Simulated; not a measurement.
# YMnO3 (P6_3/mmc): seeking the equilibrium cell, part 4 of 4

Aim: the volume at which the pressure of YMnO3 (P6_3/mmc) vanishes.

DFT r²SCAN, scalar-relativistic, plane waves, PAW. Earlier steps stand in the parts before.

## (5) Next volume, run 4

Contents of input.yaml:

```yaml
crystal:
  lattice:
    - [3.5831549701, 0.0, 0.0]
    - [-1.7915774851, 3.1031032298, 0.0]
    - [0.0, 0.0, 11.2400942092]
  atoms:
    - { symbol: "Y", position: [0.0, 0.0, 0.0] }
    - { symbol: "Y", position: [0.0, 0.0, 0.5] }
    - { symbol: Mn, position: [0.3333333333, 0.6666666667, 0.25], spin: 3.56 }
    - { symbol: Mn, position: [0.6666666667, 0.3333333333, 0.75], spin: 3.56 }
    - { symbol: O, position: [0.0, 0.0, 0.25] }
    - { symbol: O, position: [0.0, 0.0, 0.75] }
    - { symbol: O, position: [0.3333333333, 0.6666666667, 0.0845934542] }
    - { symbol: O, position: [0.6666666667, 0.3333333333, 0.5845934542] }
    - { symbol: O, position: [0.3333333333, 0.6666666667, 0.4154065458] }
    - { symbol: O, position: [0.6666666667, 0.3333333333, 0.9154065458] }
basis:
  ecutwfc: 500
  ecutrho_ratio: 4
kpoints:
  mp_grid: { grid: [8, 8, 2] }
hamiltonian:
  xc: r2scan
scf:
  occupations: { method: gaussian, width: 0.05 }
output:
  forces: true
  stress: true
  eigenvalues: true
  populations: true
magnetization:
  spin_polarized: true
relax:
  f_tol: 0.01
  max_steps: 40
  cell: { stress_tol: 0.1, fix: [volume] }
```

The run is started by

```
> dft run input.yaml --threads 4 --pin off --max-ram 10240MiB --backend cpu --events-out ev --progress --plain --runs-dir out
```

Output:

```text
Warning: RAYON_NUM_THREADS=4 ignored (pool sized by the plan → 4); use --threads N
[... 11 set-up lines as earlier in the session ...]
Crystal: 10 atoms, lattice volume = 124.977 Å³
Basis set: ecut = 500 eV, 3257 PW (Γ), exchange–correlation on 108×108×360 points (64 copies of the dense FFT grid, shifted against one another)
Bands: 58, of which v1, the nominal top of the filled ones, is band 44 counted from 1 (43 counted from 0)
[... 2 set-up lines as earlier in the session ...]
Magnetic group: BNS 194.263 (UNI 1493), of the structure as read, at distance tolerance 5.0e-5 Å
k-points: 20 of 128
[... 11 set-up lines as earlier in the session ...]
Starting moments: Σ|m| = 7.12 μB on 2 of 10 sites
[... 2 set-up lines as earlier in the session ...]
SCF iter   1: F=—  HF=-18952.863647 eV  |F-HF|=—  |Δ(HF+E_count)|=         —  Δρ=7.77e-2 (↑7.77e-2 ↓3.12e-2)  dr2=8.00e0  dr2_τ=1.48e-1  dr2_m=1.92e0  M=8.000 μB ∫|m|=8.202 μB  β_m=1.00  ethr=3.10e-3  ⟨swp⟩=5.8  Hψ=7526  notcnv=0  defer=16
Mixer restart at iter 1: flushing history
preconditioner: auto → Kerker (q_TF=auto, 2.573 Å⁻¹)  [metal: Δε(μ)=0.030 eV  Ē_g=13.974 eV  σ=0.050 eV  W_gap=0.32  n_scr=38 (ndim 8)  ℏωp=27.4 eV  f_vac=0.000  D(μ)=0.98/eV (n_scr^D=4)]
spin=Collinear: Kerker preconditioning applied to the charge; magnetization (m = ρ↑ − ρ↓) channel mixes plain (no charge-response kernel on spin).
SCF iter   2: F=—  HF=-18952.408545 eV  |F-HF|=—  |Δ(HF+E_count)|=   4.55e-1  Δρ=2.61e-2 (↑2.51e-2 ↓2.61e-2)  dr2=3.10e0  dr2_τ=4.42e-2  dr2_m=2.35e-2  M=8.000 μB ∫|m|=8.206 μB  β_m=1.00  ethr=3.10e-3  ⟨swp⟩=2.5  Hψ=4847  notcnv=0  defer=215  κ⁻¹=1.0e0(r=1)
SCF iter   3: F=—  HF=-18953.068624 eV  |F-HF|=—  |Δ(HF+E_count)|=   6.60e-1  Δρ=1.61e-2 (↑1.56e-2 ↓1.61e-2)  dr2=1.39e0  dr2_τ=1.37e-2  dr2_m=1.01e-3  M=8.000 μB ∫|m|=8.213 μB  β_m=1.00  ethr=3.10e-3  ⟨swp⟩=2.0  Hψ=2805  notcnv=0  defer=218  κ⁻¹=8.9e-2(r=2)
SCF iter   4: F=—  HF=-18953.444345 eV  |F-HF|=—  |Δ(HF+E_count)|=   3.76e-1  Δρ=8.75e-3 (↑8.20e-3 ↓8.75e-3)  dr2=4.50e-1  dr2_τ=3.86e-3  dr2_m=2.10e-3  M=8.000 μB ∫|m|=8.240 μB  β_m=1.00  ethr=1.58e-3  ⟨swp⟩=2.1  Hψ=4623  notcnv=0  defer=219  κ⁻¹=9.4e-3(r=3)
SCF iter   5: F=—  HF=-18953.414374 eV  |F-HF|=—  |Δ(HF+E_count)|=   3.00e-2  Δρ=4.53e-3 (↑4.40e-3 ↓4.53e-3)  dr2=1.00e-1  dr2_τ=1.38e-3  dr2_m=5.27e-4  M=8.000 μB ∫|m|=8.270 μB  β_m=1.00  ethr=5.12e-4  ⟨swp⟩=2.5  Hψ=4634  notcnv=0  defer=225  κ⁻¹=7.8e-4(r=4)
SCF iter   6: F=—  HF=-18953.464848 eV  |F-HF|=—  |Δ(HF+E_count)|=         —  Δρ=2.26e-3 (↑2.26e-3 ↓2.13e-3)  dr2=3.73e-2  dr2_τ=3.67e-4  dr2_m=1.67e-4  M=8.000 μB ∫|m|=8.259 μB  β_m=1.00  ethr=1.14e-4  ⟨swp⟩=2.0  Hψ=3615  notcnv=0  defer=225  κ⁻¹=7.8e-4(r=4)
SCF iter   7: F=—  HF=-18953.466264 eV  |F-HF|=—  |Δ(HF+E_count)|=   1.42e-3  Δρ=1.69e-3 (↑1.69e-3 ↓1.66e-3)  dr2=2.17e-2  dr2_τ=1.89e-4  dr2_m=2.93e-5  M=8.000 μB ∫|m|=8.258 μB  β_m=1.00  ethr=4.24e-5  ⟨swp⟩=1.9  Hψ=2431  notcnv=0  defer=225  κ⁻¹=3.7e-4(r=5)
SCF iter   8: F=—  HF=-18953.463546 eV  |F-HF|=—  |Δ(HF+E_count)|=   2.72e-3  Δρ=1.10e-3 (↑1.10e-3 ↓1.08e-3)  dr2=5.61e-3  dr2_τ=8.70e-5  dr2_m=1.54e-5  M=8.000 μB ∫|m|=8.257 μB  β_m=1.00  ethr=2.46e-5  ⟨swp⟩=2.0  Hψ=4410  notcnv=0  defer=225  κ⁻¹=3.9e-5(r=6)
SCF iter   9: F=—  HF=-18953.466089 eV  |F-HF|=—  |Δ(HF+E_count)|=   2.54e-3  Δρ=6.00e-4 (↑5.26e-4 ↓6.00e-4)  dr2=1.94e-3  dr2_τ=1.90e-5  dr2_m=8.55e-6  M=8.000 μB ∫|m|=8.259 μB  β_m=1.00  ethr=6.38e-6  ⟨swp⟩=2.5  Hψ=3867  notcnv=0  defer=225  κ⁻¹=7.6e-6(r=7)
SCF iter  10: F=—  HF=-18953.466081 eV  |F-HF|=—  |Δ(HF+E_count)|=   7.24e-6  Δρ=2.62e-4 (↑2.57e-4 ↓2.62e-4)  dr2=2.51e-4  dr2_τ=4.47e-6  dr2_m=6.47e-6  M=8.000 μB ∫|m|=8.258 μB  β_m=1.00  ethr=2.21e-6  ⟨swp⟩=2.0  Hψ=3851  notcnv=0  defer=225  κ⁻¹=1.9e-6(r=8)
SCF iter  11: F=—  HF=-18953.466122 eV  |F-HF|=—  |Δ(HF+E_count)|=   4.12e-5  Δρ=2.09e-4 (↑2.02e-4 ↓2.09e-4)  dr2=1.31e-4  dr2_τ=2.94e-6  dr2_m=1.89e-7  M=8.000 μB ∫|m|=8.258 μB  β_m=1.00  ethr=2.86e-7  ⟨swp⟩=1.8  Hψ=3319  notcnv=0  defer=225  κ⁻¹=9.6e-6(r=8)
SCF iter  12: F=—  HF=-18953.466274 eV  |F-HF|=—  |Δ(HF+E_count)|=   1.52e-4  Δρ=1.12e-4 (↑1.12e-4 ↓8.97e-5)  dr2=4.00e-5  dr2_τ=4.56e-7  dr2_m=1.16e-6  M=8.000 μB ∫|m|=8.259 μB  β_m=1.00  ethr=1.49e-7  ⟨swp⟩=2.0  Hψ=3926  notcnv=0  defer=225  κ⁻¹=8.7e-6(r=8)
SCF iter  13: F=—  HF=-18953.466296 eV  |F-HF|=—  |Δ(HF+E_count)|=   2.15e-5  Δρ=6.31e-5 (↑6.30e-5 ↓6.31e-5)  dr2=1.62e-5  dr2_τ=2.05e-7  dr2_m=8.15e-8  M=8.000 μB ∫|m|=8.258 μB  β_m=1.00  ethr=4.54e-8  ⟨swp⟩=2.3  Hψ=3752  notcnv=0  defer=225  κ⁻¹=6.3e-6(r=8)
SCF iter  14: F=—  HF=-18953.466297 eV  |F-HF|=—  |Δ(HF+E_count)|=   8.51e-7  Δρ=3.52e-5 (↑3.25e-5 ↓3.52e-5)  dr2=4.08e-6  dr2_τ=7.68e-8  dr2_m=1.85e-8  M=8.000 μB ∫|m|=8.258 μB  β_m=1.00  ethr=1.84e-8  ⟨swp⟩=2.3  Hψ=3506  notcnv=0  defer=225  κ⁻¹=6.0e-5(r=8)
SCF iter  15: F=—  HF=-18953.466300 eV  |F-HF|=—  |Δ(HF+E_count)|=   2.94e-6  Δρ=1.62e-5 (↑1.62e-5 ↓1.21e-5)  dr2=5.09e-7  dr2_τ=1.24e-8  dr2_m=1.46e-8  M=8.000 μB ∫|m|=8.258 μB  β_m=1.00  ethr=4.63e-9  ⟨swp⟩=2.0  Hψ=4069  notcnv=0  defer=225  κ⁻¹=3.7e-5(r=8)
SCF iter  16: F=—  HF=-18953.466300 eV  |F-HF|=—  |Δ(HF+E_count)|=   3.52e-7  Δρ=9.71e-6 (↑9.34e-6 ↓9.71e-6)  dr2=2.00e-7  dr2_τ=5.74e-9  dr2_m=7.67e-10  M=8.000 μB ∫|m|=8.258 μB  β_m=1.00  ethr=5.78e-10  ⟨swp⟩=2.0  Hψ=3499  notcnv=0  defer=225  κ⁻¹=1.2e-5(r=8)
SCF iter  17: F=-18953.466300 eV  HF=-18953.466300 eV  |F-HF|=4.31e-8  |Δ(HF+E_count)|=   2.09e-7  Δρ=4.38e-6 (↑4.38e-6 ↓4.01e-6)  dr2=4.69e-8  dr2_τ=1.20e-9  dr2_m=6.53e-10  M=8.000 μB ∫|m|=8.258 μB  ethr=1.14e-10  ⟨swp⟩=9.8  Hψ=10015  notcnv=0
SCF 1 converged in 17 iterations: F = -18953.466300 eV  dr2 = 4.69e-8
relax step   1: F+E_penalty+E_count = -18953.46630034 eV  Δ(F+E_penalty+E_count) = +0.000e0 eV  max|allowed force component| = 6.104e-3 eV/Å  Δτ_max = 0.0000 Å  P = -0.003 GPa  Ω = 124.977 Å³  fix = [volume]  reactions: volume -0.003 GPa  (17 SCF iters, dr2 threshold 1.00e-7 eV, accepted)
Initial density: handed on by an earlier stage of this run
Starting moments: Σ|m| = 7.12 μB on 2 of 10 sites; this step starts from the density that it was given
Initial wavefunctions: pseudopotential atomic-orbital guess (no wavefunctions were taken with the density)
iter 1 solved again at ethr=3.27e-8 eV; its pass at ethr=3.10e-3 eV (dr2=2.88e-5 eV) is discarded
SCF iter   1: F=—  HF=-18953.466299 eV  |F-HF|=—  |Δ(HF+E_count)|=         —  Δρ=8.39e-6 (↑7.54e-6 ↓8.39e-6)  dr2=1.80e-7  dr2_τ=2.15e-9  dr2_m=4.70e-9  M=8.000 μB ∫|m|=8.258 μB  β_m=1.00  ethr=3.27e-8  ⟨swp⟩=4.0  Hψ=14795  notcnv=0
preconditioner: auto → Kerker (q_TF=auto, 2.398 Å⁻¹)  [metal: Δε(μ)=0.029 eV  Ē_g=14.236 eV  σ=0.050 eV  W_gap=0.30  n_scr=38 (ndim 8)  ℏωp=27.4 eV  f_vac=0.050  D(μ)=0.62/eV (n_scr^D=2)]
spin=Collinear: Kerker preconditioning applied to the charge; magnetization (m = ρ↑ − ρ↓) channel mixes plain (no charge-response kernel on spin).
SCF iter   2: F=—  HF=-18953.466300 eV  |F-HF|=—  |Δ(HF+E_count)|=   1.79e-6  Δρ=4.16e-6 (↑3.62e-6 ↓4.16e-6)  dr2=5.27e-8  dr2_τ=1.41e-9  dr2_m=1.40e-9  M=8.000 μB ∫|m|=8.258 μB  β_m=1.00  ethr=2.05e-10  ⟨swp⟩=2.0  Hψ=4064  notcnv=0  κ⁻¹=1.0e0(r=1)
SCF iter   3: F=—  HF=-18953.466300 eV  |F-HF|=—  |Δ(HF+E_count)|=   6.47e-9  Δρ=2.99e-6 (↑2.60e-6 ↓2.99e-6)  dr2=2.98e-8  dr2_τ=4.71e-10  dr2_m=2.91e-10  M=8.000 μB ∫|m|=8.258 μB  β_m=1.00  ethr=5.99e-11  ⟨swp⟩=1.2  Hψ=2329  notcnv=0  κ⁻¹=8.6e-3(r=2)
SCF iter   4: F=—  HF=-18953.466300 eV  |F-HF|=—  |Δ(HF+E_count)|=   1.26e-8  Δρ=1.43e-6 (↑1.43e-6 ↓1.39e-6)  dr2=8.41e-9  dr2_τ=1.34e-10  dr2_m=3.86e-11  M=8.000 μB ∫|m|=8.258 μB  β_m=1.00  ethr=3.38e-11  ⟨swp⟩=2.0  Hψ=3939  notcnv=0  κ⁻¹=3.2e-3(r=3)
SCF iter   5: F=—  HF=-18953.466300 eV  |F-HF|=—  |Δ(HF+E_count)|=   4.82e-9  Δρ=1.30e-6 (↑9.58e-7 ↓1.30e-6)  dr2=5.25e-9  dr2_τ=4.24e-11  dr2_m=8.57e-11  M=8.000 μB ∫|m|=8.258 μB  β_m=1.00  ethr=9.55e-12  ⟨swp⟩=2.0  Hψ=4082  notcnv=0  κ⁻¹=1.4e-3(r=4)
SCF iter   6: F=—  HF=-18953.466300 eV  |F-HF|=—  |Δ(HF+E_count)|=  2.07e-10  Δρ=5.53e-7 (↑4.14e-7 ↓5.53e-7)  dr2=1.04e-9  dr2_τ=9.86e-12  dr2_m=1.25e-11  M=8.000 μB ∫|m|=8.258 μB  β_m=1.00  ethr=5.96e-12  ⟨swp⟩=2.2  Hψ=3364  notcnv=0  κ⁻¹=1.1e-4(r=5)
SCF iter   7: F=—  HF=-18953.466300 eV  |F-HF|=—  |Δ(HF+E_count)|=  1.02e-10  Δρ=2.23e-7 (↑1.94e-7 ↓2.23e-7)  dr2=1.60e-10  dr2_τ=2.93e-12  dr2_m=1.55e-12  M=8.000 μB ∫|m|=8.258 μB  β_m=1.00  ethr=1.18e-12  ⟨swp⟩=2.1  Hψ=3810  notcnv=0  κ⁻¹=3.9e-5(r=6)
SCF iter   8: F=-18953.466300 eV  HF=-18953.466300 eV  |F-HF|=1.82e-11  |Δ(HF+E_count)|=  6.18e-11  Δρ=1.66e-7 (↑1.35e-7 ↓1.66e-7)  dr2=5.88e-11  dr2_τ=1.18e-12  dr2_m=8.79e-13  M=8.000 μB ∫|m|=8.258 μB  ethr=1.00e-12  ⟨swp⟩=2.5  Hψ=6850  notcnv=0
SCF 2 converged in 8 iterations: F = -18953.466300 eV  dr2 = 5.88e-11
relax step   2: F+E_penalty+E_count = -18953.46630035 eV  Δ(F+E_penalty+E_count) = -1.158e-8 eV  max|allowed force component| = 6.111e-3 eV/Å  Δτ_max = 0.0000 Å  P = -0.002 GPa  Ω = 124.977 Å³  fix = [volume]  reactions: volume -0.002 GPa  stress off target by 2.41e-2 GPa on what of the cell is left free  SCF on the basis re-selected at this cell (its energy is not comparable with the rows above)  (8 SCF iters)
basis re-selected at this cell: Δ(F+E_penalty+E_count) = -1.158e-8 eV, ΔP = +0.000 GPa vs the last step (what re-selecting the basis moved, of the pressure what is left beyond the Pulay correction that the steps carried, after the strain that the cell walked since its last selection, with what the two solves' SCF thresholds leave and, on support functions, any second-order correction that the steps lacked; it is no measure of the basis error at this ecutwfc). This SCF's stress stands 2.41e-2 GPa from its target on what of the cell is left free (relax.cell.stress_tol is 1.00e-1 GPa) and its largest allowed force component is 6.11e-3 eV/Å (relax.f_tol is 1.00e-2 eV/Å): within both
an SCF from antiferromagnetic starting moments (0.00, 0.00, -3.72, 3.72, 0.00, 0.00, 0.00, 0.00, 0.00, 0.00 Bohr magnetons, atom by atom) was not made, so that it is not known whether that order lies lower: the deck asks for what bars it, or types moments that do (magnetization.spin_polarized, in the input reference, names some of the keys), or the run goes by scf.lower_state_search: light, the default, which as a rule tries one only behind a close that has lost an order of both signs, or on which an open d or half-filled 4f shell of a PAW file has lost a moment that was set nearer to Hund's than to what is left; or, under a Hubbard U, one that names an f shell that the input leaves bare beside given moments, or a larger moment for a shell of low spin that is given one. standard, with a start from the atoms, tries one behind each close (in a relaxation, ahead of its steps or at their end). To set out from that order, type those moments (crystal.atoms[].spin; where shells were raised to Hund's moment, beside crystal.symmetry.detect: false) under scf.lower_state_search: light. The bands of the close that named these starting moments, or of the one ahead of a search that led to it (under cold or Methfessel-Paxton smearing those of the Gaussian ahead of it) read a cost of -0.68 meV for the turn to them, carried on from a small turn (-0.68 by the pairs of d shells alone)
SCF converged after 8 iterations
Stability not checked: this state was not tested for a lower state beside it, because the mixer in use, unlike msr1, does not test its closes by its own steps (another_mixer; see scf.mixing.algorithm and scf.lower_state_search)
Magnetization: 8.0000 μB (48.0000 up, 40.0000 down)
Absolute magnetization: 8.2726 μB (∫|ρ↑−ρ↓|, with the PAW one-centre terms)
Spin contamination: 0.0984 ħ² per cell (⟨S²⟩ above its minimum at these occupations)
Per-site moments (μB) at R_I (Å): [(0.009632297016594182, 0.9391747392027622), (0.009632297016593919, 0.9391747392027622), (3.2356721314042995, 0.7669138775142713), (3.235672131404298, 0.7669138775142708), (0.05052339471742417, 0.8533533881954224), (0.05052339471742486, 0.8533533881954224), (0.016842475922517676, 0.7669138775142713), (0.016842475922517076, 0.7669138775142711), (0.01684247592251786, 0.7669138775142713), (0.01684247592251776, 0.7669138775142708)]
Free energy (F): -18953.466300 eV
Harris-Foulkes:  -18953.466300 eV  (|F-HF|=1.82e-11)
Internal energy: -18953.465526 eV  (E = F + TS)
E sigma→0 (E₀):  -18953.465913 eV
Entropy (-TS):   -0.000775 eV (-0.077 meV/atom)
Fermi energy:    10.705446 eV
--- Per-component energies (eV) ---
  E_band       = -846.114389
  E_kinetic    = 2269.477048
  E_local      = -7760.573437  (includes V_loc(G=0)·N_el)
  E_nonlocal   = 877.026227
  E_hartree    = 3017.565976
  E_xc         = -998.884076
  E_vxc        = -1404.681738  (∫ρ·V_xc dr)
  E_paw        = -9265.532168  (= ΣΔE_a)
  E_vpaw       = -949.433447  (= ΣTr[D̂ρ^β])
  E_aug_tail   = 0.006056  (compensation charges beyond the density's cutoff)
  E_vtau       = 86.932471  (kinetic-family band-sum trace: ∫τ·v_τ [+ j·A + Jᵃ·Aᵃ] dr)
  E_ewald      = -7091.485513
  E_core_change = -1.065639  (= ΣΔE_core)
  E_smearing   = -0.000775  (= −TS)
  E_closure    = 0.000000  (closes the sum)
  Σ components = -18953.466300   (vs F -18953.466300, Δ=0.00e0)
--- Forces (eV/Å), atoms counted from 1 ---
  atom   1  Y      0.00000000     0.00000000     0.00000000
  atom   2  Y     -0.00000000     0.00000000    -0.00000000
  atom   3  Mn    -0.00000000     0.00000000     0.00000000
  atom   4  Mn     0.00000000    -0.00000000    -0.00000000
  atom   5  O      0.00000000    -0.00000000    -0.00000000
  atom   6  O      0.00000000     0.00000000     0.00000000
  atom   7  O     -0.00000000    -0.00000000     0.00611109
  atom   8  O     -0.00000000     0.00000000     0.00611109
  atom   9  O     -0.00000000    -0.00000000    -0.00611109
  atom  10  O     -0.00000000     0.00000000    -0.00611109
  max |Σ_I F_I| component: 6.19e-17 eV/Å
--- Stress (GPa, compression-positive) ---
       -0.014494       0.000000      -0.000000
        0.000000      -0.014494      -0.000000
       -0.000000      -0.000000       0.021654
  P = ⅓ Tr σ = -0.0024 GPa (-0.024 kbar)
--- Band table (eV; the first three rows and the last of 40) ---
  k-point 0 ↑: bands = ["-74.7693", "-74.7693", "-42.2532", "-42.2532", "-42.2532", "-42.2532", "-42.1623", "-42.1622", "-32.3919", "-32.3915", "-12.4226", "-12.3242", "-11.5427", "-11.5427", "-11.5427", "-11.5427", "-9.5604", "-9.0612", "-8.6831", "-8.4536", "-7.9115", "-7.7251", "3.9143", "4.7772", "4.7772", "4.8482", "4.8482", "4.8568", "4.8568", "4.8962", "5.1814", "5.5487", "5.5487", "5.9647", "5.9647", "6.0850", "7.6164", "7.6315", "7.6315", "7.9128", "7.9128", "8.4602", "9.1166", "9.1166", "10.0737", "10.1674", "10.6775", "10.6775", "10.7300", "10.7300", "14.2838", "15.2441", "15.2441", "15.3926", "15.3926", "16.0900", "16.4670", "16.9310"]
  k-point 1 ↑: bands = ["-74.7693", "-74.7693", "-42.2532", "-42.2532", "-42.2532", "-42.2532", "-42.1622", "-42.1622", "-32.3917", "-32.3917", "-12.3748", "-12.3748", "-11.5427", "-11.5427", "-11.5427", "-11.5427", "-9.3599", "-9.3599", "-8.5142", "-8.5142", "-7.8221", "-7.8221", "4.2502", "4.2502", "4.7902", "4.7902", "4.7902", "4.7902", "5.1116", "5.1116", "5.1116", "5.1116", "5.7696", "5.7696", "6.7034", "6.7034", "6.7034", "6.7034", "8.0340", "8.0340", "8.7192", "8.7192", "8.7192", "8.7192", "10.1295", "10.1295", "10.7067", "10.7067", "10.7067", "10.7067", "14.9575", "14.9575", "15.3177", "15.3177", "15.3177", "15.3177", "16.8914", "16.8914"]
  k-point 2 ↑: bands = ["-74.7692", "-74.7692", "-42.2548", "-42.2548", "-42.2536", "-42.2536", "-42.1621", "-42.1621", "-32.3819", "-32.3816", "-12.3597", "-12.2663", "-11.8567", "-11.8374", "-11.5660", "-11.5659", "-9.2786", "-8.7408", "-8.6578", "-8.3727", "-8.0315", "-7.8492", "3.9873", "4.7178", "4.7730", "4.8065", "4.8625", "4.9065", "4.9282", "4.9588", "5.0201", "5.6090", "5.7063", "5.9227", "5.9753", "6.4405", "7.3403", "7.5496", "7.6957", "7.8769", "7.9626", "8.6459", "8.9858", "9.0560", "9.7450", "9.7656", "10.4583", "10.5181", "10.9693", "11.0923", "14.6419", "15.0699", "15.2687", "15.4668", "15.5992", "15.9596", "16.4449", "17.1250"]
  k-point 19 ↓: bands = ["-69.4044", "-69.4044", "-37.4826", "-37.4826", "-36.5979", "-36.5979", "-36.5907", "-36.5907", "-32.3025", "-32.3025", "-12.6855", "-12.6855", "-12.2685", "-12.2685", "-11.7815", "-11.7815", "-8.3415", "-8.3415", "-8.2402", "-8.2402", "-7.7559", "-7.7559", "4.8867", "4.8867", "5.3735", "5.3735", "5.5126", "5.5126", "6.1490", "6.1490", "6.1986", "6.1986", "6.4570", "6.4570", "7.1612", "7.1612", "7.6444", "7.6444", "8.4333", "8.4333", "12.0462", "12.0462", "13.0268", "13.0268", "13.3755", "13.3755", "13.6292", "13.6292", "14.3290", "14.3290", "15.7452", "15.7452", "16.0885", "16.0885", "16.1852", "16.1852", "18.4604", "18.4604"]
--- Relaxed structure (1 steps of the walk, 1 accepted, 1 SCFs on fresh bases) ---
  F+E_penalty+E_count = -18953.46630035 eV   max|allowed force component| = 6.111e-3 eV/Å   (the final SCF, on the basis selected at the relaxed cell)
  cell:  # Å, volume = 124.9775 Å³
    - [3.583154970098227, 2.886741437608264e-11, 0.0]
    - [-1.7915774850741135, 3.1031032297871017, 0.0]
    - [0.0, 0.0, 11.2400942092]
  atoms:
    - { symbol: Y, position: [0.0, 0.0, 0.0] }
    - { symbol: Y, position: [0.0, 0.0, 0.5] }
    - { symbol: Mn, position: [0.3333333333333333, 0.6666666666666666, 0.25] }
    - { symbol: Mn, position: [0.6666666666666666, 0.3333333333333333, 0.7499999999999999] }
    - { symbol: O, position: [0.0, 0.0, 0.25] }
    - { symbol: O, position: [0.0, 0.0, 0.7499999999999999] }
    - { symbol: O, position: [0.3333333333333333, 0.6666666666666666, 0.0845934542] }
    - { symbol: O, position: [0.6666666666666666, 0.3333333333333333, 0.5845934542] }
    - { symbol: O, position: [0.3333333333333333, 0.6666666666666666, 0.41540654579999997] }
    - { symbol: O, position: [0.6666666666666666, 0.3333333333333333, 0.9154065457999999] }
--- Löwdin populations: 10 sites ---
  site symbol       q [e]    m [muB]
     0      Y      9.8142     0.0212
     1      Y      9.8142     0.0212
     2     Mn     13.5619     3.7987
     3     Mn     13.5619     3.7987
     4      O      6.9261     0.1000
     5      O      6.9261     0.1000
     6      O      6.7532     0.0227
     7      O      6.7532     0.0227
     8      O      6.7532     0.0227
     9      O      6.7532     0.0227
  spilling = 0.004352 (of n_electrons = 88.000000)
```

It took 39 s on 4 threads of Arm Neoverse V1, shared host; peak memory 0.98 GiB.

Relaxation path:

```tsv
step	energy from step 1 (meV/atom)	largest force component (eV/Å)	pressure (GPa)	volume (Å³/atom)
1	0.0	0.006	0.00	12.498
2	0.0	0.006	0.00	12.498
```

Step 1 is the start. Step 2 repeats the geometry before it on a plane-wave basis chosen anew for the final cell, which leaves the energy as it was. The run keeps the 24 symmetry operations that it found, so it can't reach a distortion that breaks them.

This gives: volume 12.498 Å³/atom, pressure 0.00 GPa, no gap, moments in the atoms' spheres Mn 3.24; O 0.05 μB.

## (6) The runs together

```tsv
run	functional	volume (Å³/atom)	pressure (GPa)	energy from the first of its functional (meV/atom)	k mesh
1	PBE	12.732	-0.08	0.0	6×6×2
2	r2SCAN	12.732	-3.12	0.0	8×8×2
3	r2SCAN	12.467	0.43	-2.3	8×8×2
4	r2SCAN	12.498	0.00	-2.3	8×8×2
```

The functional changes along the chain: a cheaper one finds the volume first.

## (7) Results

The summary covers parts 1 to 4. Changes of volume or cell count from the first structure of part 1.

| quantity | value |
| --- | --- |
| volume | 12.498 Å³/atom |
| pressure | 0.00 GPa |
| conventional cell | a = 3.583 Å, b = 3.583 Å, c = 11.240 Å, α = 90.00°, β = 90.00°, γ = 120.00° |
| gap on the mesh | none (metal) |
| moments in the spheres | Mn 3.24; O 0.05 μB |

What this shows: The volume went from 12.96 to 12.50 Å³/atom (-3.5 %), where 0.00 GPa is left. Only the order of the starting moments is followed; others weren't tried in this session.
